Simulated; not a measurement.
# Mg: response to strain

Aim: deform Mg (equal xx and yy strain of +1 %) and compute stress, forces and field gradients with LAPW, PAW and all-electron datasets made for the crystal.

Method: DFT PBEsol, scalar-relativistic.

## 1. Starting point

It takes space group Im-3m (No. 229, cubic). Conventional cell: a = 2.953 Å, b = 2.953 Å, c = 2.953 Å, α = 90.00°, β = 90.00°, γ = 90.00°. Mg (site symmetry m-3m) is surrounded by 8 Mg at 2.56 Å.

As a file:

```
CELL_PARAMETERS angstrom
-1.47650 1.47650 1.47650
1.47650 -1.47650 1.47650
1.47650 1.47650 -1.47650
ATOMIC_POSITIONS crystal
Mg 0.00000 0.00000 0.00000
```

## 2. After the deformation

Space group Im-3m before, I4/mmm after.

## 3. Full-potential LAPW

File input.yaml:

```yaml
crystal:
  lattice:
    - [-1.491265, 1.491265, 1.4765]
    - [1.491265, -1.491265, 1.4765]
    - [1.491265, 1.491265, -1.4765]
  atoms:
    - { symbol: Mg, position: [0.0, 0.0, 0.0] }
kpoints:
  mp_grid: { grid: [16, 16, 16] }
  band_path:
    path:
      - [0.0, 0.0, 0.0]
      - [0.0, 0.0, 0.5]
      - [-0.5, 0.5, 0.5]
      - [0.0, 0.0, 0.0]
      - [0.4950740124, 0.4950740124, -0.4950740124]
      - [-0.4950740124, 0.5049259876, 0.4950740124]
      - [-0.5, 0.5, 0.5]
      - [0.0, 0.0, 0.5]
      - [0.25, 0.25, 0.25]
    npoints: 5
scf:
  occupations: { method: fermi_dirac, width: 0.05 }
hamiltonian:
  xc: pbesol
  pseudopotentials: { kind: all_electron, lapw: { basis_error: 0.00025 } }
output:
  forces: true
  stress: true
  eigenvalues: true
```

On the command line:

```sh
dft run input.yaml --threads 1 --pin off --max-ram 3072MiB --backend cpu --events-out ev --progress --plain --runs-dir out
```

The program printed (excerpt; [...] marks lines left out):

```text
LAPW: plane waves up to 7.836 Å⁻¹, error target 2.5e-4 eV per atom; small_component_spin mean_spin; Mg in spheres of 1.287 Å, 10 of its electrons in bands, Dirac shells []
[...]
Pseudopotentials: kind: all_electron
Pseudopotential: Mg, LAPW, valence charge 10, Koelling and Harmon's equation, gaussian nucleus
Functional definition: PBEsol
[...]
Crystal: 1 atoms, lattice volume = 13.134 Å³
Basis set: ecut = 233.9316357165644 eV, 87 PW (Γ), exchange–correlation at level 2
Bands: 9, of which v1, the nominal top of the filled ones, is band 5 counted from 1 (4 counted from 0)
Symmetry: 16 space group operations
Space group: I4/mmm (ITA 139), of the structure as read, at distance tolerance 2.4e-5 Å
k-points: 349 of 4096
[...]
SCF iter   1: F=—  HF=-5438.590110 eV  |F-HF|=—  |Δ(HF+E_count)|=         —  Δρ=1.41e-2  dr2=1.66e-2  ethr=1.66e-4  ⟨swp⟩=3.4  Hψ=25155  notcnv=0
[...]
SCF iter   5: F=-5438.572577 eV  HF=-5438.572577 eV  |F-HF|=2.67e-9  |Δ(HF+E_count)|=   3.23e-7  Δρ=1.93e-6  dr2=2.38e-10  ethr=4.26e-10  ⟨swp⟩=2.2  Hψ=8017  notcnv=0
[...]
NSCF: frozen V_eff on 41 k-points
SCF converged after 5 iterations
Free energy (F): -5438.572577 eV
[...]
E sigma→0 (E₀):  -5438.571402 eV
Entropy (-TS):   -0.002350 eV (-2.350 meV/atom)
Fermi energy:    11.106948 eV
[...]
--- Forces (eV/Å), atoms counted from 1 ---
  atom   1  Mg     0.00000000     0.00000000     0.00000000
[...]
--- Stress (GPa, compression-positive) ---
       55.549371       0.000000       0.000000
        0.000000      55.549371      -0.000000
        0.000000      -0.000000      56.199061
  P = ⅓ Tr σ = 55.7659 GPa (557.659 kbar)
--- Band table (eV; the first three rows and the last of 349) ---
  k-point 0: bands = ["-64.1615", "-30.9784", "-30.9784", "-30.9776", "1.4006", "28.1490", "28.4367", "28.4367", "30.9337"]
[...]
```

Wall time 13 s (1 thread of Arm Neoverse V1, shared host); peak memory 0.34 GiB.

Result: pressure 55.77 GPa; no gap.

## 4. PAW with frozen cores

File input.yaml:

```yaml
crystal:
  lattice:
    - [-1.491265, 1.491265, 1.4765]
    - [1.491265, -1.491265, 1.4765]
    - [1.491265, 1.491265, -1.4765]
  atoms:
    - { symbol: Mg, position: [0.0, 0.0, 0.0] }
kpoints:
  mp_grid: { grid: [16, 16, 16] }
scf:
  occupations: { method: fermi_dirac, width: 0.05 }
hamiltonian:
  xc: pbesol
  pseudopotentials: { kind: paw }
output:
  forces: true
  stress: true
  eigenvalues: true
  efg: { contact_densities: true }
```

On the command line:

```sh
dft run input.yaml --threads 1 --pin off --max-ram 3072MiB --backend cpu --events-out ev --progress --plain --runs-dir out
```

The program printed (excerpt; [...] marks lines left out):

```text
[...]
Pseudopotentials: kind: paw
Pseudopotential: Mg, paw, valence charge 10, recommended cutoff 420 eV (normal)
Functional definition: PBEsol
[...]
Crystal: 1 atoms, lattice volume = 13.134 Å³
Basis set: ecut = 420 eV, 249 PW (Γ), exchange–correlation on 36×36×36 points (8 copies of the dense FFT grid, shifted against one another)
Bands: 9, of which v1, the nominal top of the filled ones, is band 5 counted from 1 (4 counted from 0)
Symmetry: 16 space group operations
Space group: I4/mmm (ITA 139), of the structure as read, at distance tolerance 2.4e-5 Å
k-points: 349 of 4096
[...]
SCF iter   1: F=—  HF=-1910.976823 eV  |F-HF|=—  |Δ(HF+E_count)|=         —  Δρ=3.22e-3  dr2=4.14e-4  ethr=1.77e-3  ⟨swp⟩=5.2  Hψ=21718  notcnv=0
[...]
SCF iter   6: F=-1910.976054 eV  HF=-1910.976054 eV  |F-HF|=2.27e-13  |Δ(HF+E_count)|=  8.98e-11  Δρ=8.62e-8  dr2=3.48e-13  ethr=1.00e-12  ⟨swp⟩=1.1  Hψ=9469  notcnv=0
[...]
SCF converged after 6 iterations
Free energy (F): -1910.976054 eV
[...]
E sigma→0 (E₀):  -1910.974877 eV
Entropy (-TS):   -0.002354 eV (-2.354 meV/atom)
Fermi energy:    11.564710 eV
[...]
--- Forces (eV/Å), atoms counted from 1 ---
  atom   1  Mg     0.00000000    -0.00000000    -0.00000000
[...]
--- Stress (GPa, compression-positive) ---
       55.556374       0.000000       0.000000
        0.000000      55.556374       0.000000
       -0.000000       0.000000      56.205069
  P = ⅓ Tr σ = 55.7726 GPa (557.726 kbar)
--- PAW observables at the nuclei: V_zz in 10²¹ V/m², potentials from the cell's mean, atoms counted from 1 ---
  atom   1  Mg V_zz =    -0.054764   η = 0.0000   by run symmetry: allowed
            electrostatic potential = -1105.149754 V   contact ρ = 7768.062084 e/Å³
--- Band table (eV; the first three rows and the last of 349) ---
  k-point 0: bands = ["-63.6560", "-30.4637", "-30.4637", "-30.4629", "1.8570", "28.6440", "28.9324", "28.9324", "31.4195"]
[...]
```

Wall time 3.2 s (1 thread of Arm Neoverse V1, shared host); peak memory 0.3 GiB.

This run gives: pressure 55.77 GPa; no gap; Vzz Mg -0.05 (η = 0.00) (10²¹ V/m²).

## 5. All-electron PAW on datasets made for the crystal

input.yaml, as its differences from that of step 4:

```diff
@@ -13,3 +13,3 @@
   xc: pbesol
-  pseudopotentials: { kind: paw }
+  pseudopotentials: { kind: all_electron, datasets: crystal }
 output:
```

On the command line:

```sh
dft run input.yaml --threads 1 --pin off --max-ram 3072MiB --backend cpu --events-out ev --progress --plain --runs-dir out
```

The program printed (excerpt; [...] marks lines left out):

```text
[...]
Pseudopotentials: kind: all_electron
Pseudopotential: Mg, paw, valence charge 10, recommended cutoff 160 eV (normal), Koelling and Harmon's equation, gaussian nucleus
Functional definition: PBEsol
[...]
Crystal: 1 atoms, lattice volume = 13.134 Å³
Basis set: ecut = 160 eV, 55 PW (Γ), exchange–correlation on 24×24×24 points (8 copies of the dense FFT grid, shifted against one another)
Bands: 5, of which v1, the nominal top of the filled ones, is band 1 counted from 1 (0 counted from 0)
Symmetry: 16 space group operations
Space group: I4/mmm (ITA 139), of the structure as read, at distance tolerance 2.4e-5 Å
k-points: 349 of 4096
[...]
SCF iter   1: F=—  HF=-5438.563268 eV  |F-HF|=—  |Δ(HF+E_count)|=         —  Δρ=2.07e-2  dr2=5.64e-2  ethr=2.75e-3  ⟨swp⟩=3.1  Hψ=10978  notcnv=0
[...]
Fermi energy:    11.106975 eV
[...]
  The terms above E_closure are by the made datasets' own strengths, without shells solved beside the bands.
--- Forces (eV/Å), atoms counted from 1 ---
  atom   1  Mg     0.00000000     0.00000000    -0.00000000
[...]
--- Stress (GPa, compression-positive) ---
       55.549513       0.000000       0.000000
        0.000000      55.549513       0.000000
        0.000000       0.000000      56.198995
  P = ⅓ Tr σ = 55.7660 GPa (557.660 kbar)
  It holds what live shells' own plane waves past their cutoff add
--- PAW observables at the nuclei: V_zz in 10²¹ V/m², potentials from the cell's mean, atoms counted from 1 ---
  atom   1  Mg V_zz =    -0.058530   η = 0.0000   by run symmetry: allowed
            electrostatic potential = -1104.028930 V   contact ρ = 7772.301232 e/Å³
--- Band table (eV; the first three rows and the last of 349) ---
  k-point 0: bands = ["1.4006", "28.1496", "28.4372"]
[...]
```

Run time: 4.9 s. Hardware: 1 thread of Arm Neoverse V1, shared host; peak memory 0.28 GiB.

Result: pressure 55.77 GPa; no gap; Vzz Mg -0.06 (η = 0.00) (10²¹ V/m²).

## 6. Side by side

Stress (GPa, compression positive):

| method | xx | yy | zz | yz | xz | xy |
| --- | --- | --- | --- | --- | --- | --- |
| LAPW | 55.55 | 55.55 | 56.20 | 0.00 | 0.00 | 0.00 |
| PAW | 55.56 | 55.56 | 56.21 | 0.00 | 0.00 | 0.00 |
| crystal datasets | 55.55 | 55.55 | 56.20 | 0.00 | 0.00 | 0.00 |

| method | pressure (GPa) | Vzz Mg (10²¹ V/m²) | SCF cycles, all passes |
| --- | --- | --- | --- |
| LAPW | 55.77 | – | 5 |
| PAW | 55.77 | -0.05 | 6 |
| crystal datasets | 55.77 | -0.06 | 6 |

## 7. Results

| quantity | value |
| --- | --- |
| pressure | LAPW 55.77, PAW 55.77, crystal datasets 55.77 GPa |
| largest shear or deviatoric stress (LAPW) | 0.43 GPa |

What this shows: The largest part of the stress beyond the pressure is 0.43 GPa in size, in the zz component. No run of the undeformed cell stands beside it, so the pressure holds what the given cell had before the change. PAW: stress within 0.01 GPa of LAPW. Crystal datasets: stress within 0.01 GPa of LAPW.
